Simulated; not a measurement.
# GeHO₂ (doublet): from a generated start to a stationary point

Aim: relax a generated start of GeHO₂ (doublet) and see which bonds hold.

Computed with an electronic-structure code, Gaussian basis. Level: UKS PBE0/def2-TZVP.

**1. The starting structure**

4 atoms, charge 0, spin multiplicity 2.

Atoms are counted from 1 here; the program's logs count them from 0.

Bond lengths: Ge1–O2 1.693 Å, Ge1–H4 1.648 Å, O2–O3 1.309 Å. Angles: O2–Ge1–H4 87.7°, Ge1–O2–O3 146.7°.

The start was built by rule and, where that kept it together, relaxed with GFN2-xTB. Sticks and bond lists go by distance. No spin-orbit coupling is included. 

**2. The run**

in.yaml

```yaml
crystal:
  periodic: [false, false, false]
  atoms:
    - {symbol: Ge, position_ang: [-0.664288, -0.168639, -0.001244]}
    - {symbol: O, position_ang: [0.904511, 0.467027, 0.003055]}
    - {symbol: O, position_ang: [2.188357, 0.211494, 0.002126]}
    - {symbol: H, position_ang: [-1.220432, 1.383069, 0.007421]}
basis:
  gaussian: {orbitals: def2-TZVP}
magnetization: {spin_polarized: true, initial_magnetization: 1}
hamiltonian: {xc: pbe0}
relax: {f_tol: 0.004, max_steps: 80}
```

Command:

```console
$ dft run in.yaml --threads 1 --pin off --events-out ev --progress --plain --max-ram 2176MiB
```

The log of the run:

```text
Functional definition: PBE0
  name "PBE0"
  cite "Adamo & Barone, J. Chem. Phys. 110, 6158 (1999) doi:10.1063/1.478522"
  cite "Perdew, Burke & Ernzerhof, Phys. Rev. Lett. 77, 3865 (1996) doi:10.1103/PhysRevLett.77.3865"
  parent pbe
  parameter a = 0.25
  parameter kappa = 0.804
  parameter beta = 0.06672455060314922
  exchange = (1 - a)*pbe_x(kappa = kappa, mu = beta*pi^2/3) + a*exact_x
  correlation = pbe_c(beta = beta)
747 factors; their error is unknown
mean field evaluation 1: about -60605.3044 eV, gradient 4.1e1 eV
mean field evaluation 2: about -60478.2310 eV, gradient 1.4e2 eV
mean field evaluation 4: about -60611.7898 eV, gradient 2.4e1 eV
mean field evaluation 8: about -60613.8876 eV, gradient 3.9e-1 eV
mean field evaluation 16: about -60614.1748 eV, gradient 3.0e-3 eV
mean field -60614.17484653 eV, -2227.5298398465 hartree, gradient 2.2e-5 eV, S^2 0.758038; 1 other end points of the search recorded, 0 dependent functions left out
the calculation of the forces begins
reference -60614.17486666 eV, -2227.5298405865 hartree; 25, 24 occupied and 91, 92 virtual orbitals, 747 factors
relax step   1: F+E_penalty+E_count = -60614.17484653 eV  Δ(F+E_penalty+E_count) = +0.000e0 eV  max|allowed force component| = 3.917e0 eV/Å  Δτ_max = 0.0000 Å  (66 SCF iters, accepted)
these checks for a lower state are left out or cut short: starts, cluster_reference, orbital_swaps, neighbouring_geometries, increment
747 factors; their error is unknown
mean field evaluation 32: about -60613.9613 eV, gradient 4.1e0 eV
mean field -60614.32400910 eV, -2227.5353214701 hartree, gradient 2.1e-5 eV, S^2 0.759328; 0 other end points of the search recorded, 0 dependent functions left out
the calculation of the forces begins
reference -60614.32402933 eV, -2227.5353222133 hartree; 25, 24 occupied and 91, 92 virtual orbitals, 747 factors
relax step   2: F+E_penalty+E_count = -60614.32400910 eV  Δ(F+E_penalty+E_count) = -1.492e-1 eV  max|allowed force component| = 2.062e0 eV/Å  Δτ_max = 0.0618 Å  (55 SCF iters, accepted)
these checks for a lower state are left out or cut short: starts, cluster_reference, orbital_swaps, neighbouring_geometries, increment
747 factors; their error is unknown
mean field -60614.40504793 eV, -2227.5382995922 hartree, gradient 8.1e-6 eV, S^2 0.762271; 0 other end points of the search recorded, 0 dependent functions left out
the calculation of the forces begins
reference -60614.40506823 eV, -2227.5383003380 hartree; 25, 24 occupied and 91, 92 virtual orbitals, 747 factors
relax step   3: F+E_penalty+E_count = -60614.40504793 eV  Δ(F+E_penalty+E_count) = -8.104e-2 eV  max|allowed force component| = 4.885e-1 eV/Å  Δτ_max = 0.0372 Å  (55 SCF iters, accepted)
these checks for a lower state are left out or cut short: starts, cluster_reference, orbital_swaps, neighbouring_geometries, increment
747 factors; their error is unknown
mean field evaluation 64: about -60614.4405 eV, gradient 1.9e-5 eV
mean field -60614.44046286 eV, -2227.5396010667 hartree, gradient 7.0e-6 eV, S^2 0.760592; 0 other end points of the search recorded, 0 dependent functions left out
the calculation of the forces begins
reference -60614.44048298 eV, -2227.5396018062 hartree; 25, 24 occupied and 91, 92 virtual orbitals, 747 factors
relax step   4: F+E_penalty+E_count = -60614.44046286 eV  Δ(F+E_penalty+E_count) = -3.541e-2 eV  max|allowed force component| = 2.447e-1 eV/Å  Δτ_max = 0.1044 Å  (62 SCF iters, accepted)
these checks for a lower state are left out or cut short: starts, cluster_reference, orbital_swaps, neighbouring_geometries, increment
747 factors; their error is unknown
mean field -60614.44240597 eV, -2227.5396724748 hartree, gradient 5.3e-6 eV, S^2 0.760486; 0 other end points of the search recorded, 0 dependent functions left out
the calculation of the forces begins
reference -60614.44242614 eV, -2227.5396732159 hartree; 25, 24 occupied and 91, 92 virtual orbitals, 747 factors
relax step   5: F+E_penalty+E_count = -60614.44240597 eV  Δ(F+E_penalty+E_count) = -1.943e-3 eV  max|allowed force component| = 1.830e-1 eV/Å  Δτ_max = 0.0253 Å  (56 SCF iters, accepted)
these checks for a lower state are left out or cut short: starts, cluster_reference, orbital_swaps, neighbouring_geometries, increment
747 factors; their error is unknown
mean field evaluation 96: about -60614.4431 eV, gradient 2.8e-5 eV
mean field -60614.44311722 eV, -2227.5396986128 hartree, gradient 9.4e-6 eV, S^2 0.760713; 0 other end points of the search recorded, 0 dependent functions left out
the calculation of the forces begins
reference -60614.44313738 eV, -2227.5396993534 hartree; 25, 24 occupied and 91, 92 virtual orbitals, 747 factors
relax step   6: F+E_penalty+E_count = -60614.44311722 eV  Δ(F+E_penalty+E_count) = -7.113e-4 eV  max|allowed force component| = 2.733e-3 eV/Å  Δτ_max = 0.0088 Å  (60 SCF iters, accepted)
747 factors; their error is unknown
mean field evaluation 128: about -60614.4431 eV, gradient 1.1e-5 eV
mean field -60614.44311722 eV, -2227.5396986128 hartree, gradient 9.4e-6 eV, S^2 0.760713; 2 other end points of the search recorded, 0 dependent functions left out
the calculation of the forces begins
reference -60614.44313738 eV, -2227.5396993534 hartree; 25, 24 occupied and 91, 92 virtual orbitals, 747 factors
Total energy: -60614.44313738 eV, -2227.5396993534 hartree
Atom 0 at    -0.666748    -0.149241    -0.001134 Å, force    -0.001343    -0.001320    -0.000008 eV/Å
Atom 1 at     0.989337     0.629736     0.004024 Å, force    -0.002733     0.001152     0.000005 eV/Å
Atom 2 at     2.164896     0.092543     0.001434 Å, force     0.002426    -0.000268    -0.000001 eV/Å
Atom 3 at    -1.279337     1.319912     0.007034 Å, force     0.001650     0.000436     0.000003 eV/Å
Dipole moment:    -0.504475    -0.123181    -0.000917 e Å
```

Run time: 25 s. Hardware: 1 thread of AMD EPYC 9R45, shared host; peak memory 0.4 GiB.

Step by step:

```
step  energy from step 1 (eV)  largest force component (eV/Å)
   1                   0.0000                          3.9174
   2                  -0.1492                          2.0623
   3                  -0.2302                          0.4885
   4                  -0.2656                          0.2447
   5                  -0.2676                          0.1830
   6                  -0.2683                          0.0027
```

Bond lengths before and after, largest changes first:

```
  bond  before (Å)  after (Å)  change (Å)
Ge1–O2       1.693      1.830      +0.137
Ge1–H4       1.648      1.592      -0.057
 O2–O3       1.309      1.292      -0.017
```

Mulliken charges at the end point, from the report:

| atom | value (e) |
| --- | --- |
| Ge1 | 0.31 |
| O2 | -0.17 |
| O3 | -0.13 |
| H4 | -0.01 |

At the end: Bond lengths: Ge1–O2 1.830 Å, Ge1–H4 1.592 Å, O2–O3 1.292 Å. Angles: O2–Ge1–H4 87.4°, Ge1–O2–O3 130.2°.

**3. Results**

```
                  quantity           value
                     steps               6
             energy gained        0.268 eV
shift from the start (rms)         0.119 Å
              total energy  -60614.4431 eV
             dipole moment          2.49 D
                      ⟨S²⟩           0.761
```

In words: The bonds of the start are those of the end. Ge1–O2 went from 1.693 to 1.830 Å. No vibrations were run, so this is a stationary point, not a proven minimum, and this spin need not be the ground state's.
